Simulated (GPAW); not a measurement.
InAg, 2 atoms in the cell. The typed cell holds 2 atoms: a = 3.465 Å, b = 3.465 Å, c = 3.465 Å, α = 90.00°, β = 90.00°, γ = 90.00°. The cell comes from a database or a generator and needn't be the stable form of this composition. The cell isn't the ideal one: atoms moved at random, drawn with an rms of 0.05 Å.

| Quantity | Value |
| --- | --- |
| Program | GPAW 26.7.0 |
| Task | single point |
| Functional | PBEsol |
| Potentials or basis | PAW data sets generated in the run's folder for this functional |
| Cutoff | 600 eV |
| Basis | pw |
| k mesh | 8 × 8 × 8 |
| Occupations | fermi-dirac, width 0.05 eV |
| Spin | no spin polarisation |
| Maxiter | 150 |

Potentials or basis: PAW data sets generated in the run's folder for this functional, pw.

Launch:

```console
$ gpaw-setup -f PBEsol Ag In
$ OMP_NUM_THREADS=1 python run.py
```

Hardware: 1 thread of AMD EPYC 7R43 64-Core Processor (Zen 3) (shared host).

Estimate the wall time of this run.

Run time: 2.1 min on 1 thread of AMD EPYC 7R43 64-Core Processor (Zen 3), with other jobs on the host, peak memory 0.37 GiB. Counts: scf iterations 9, plane waves 1406, bands 27, k points 260.
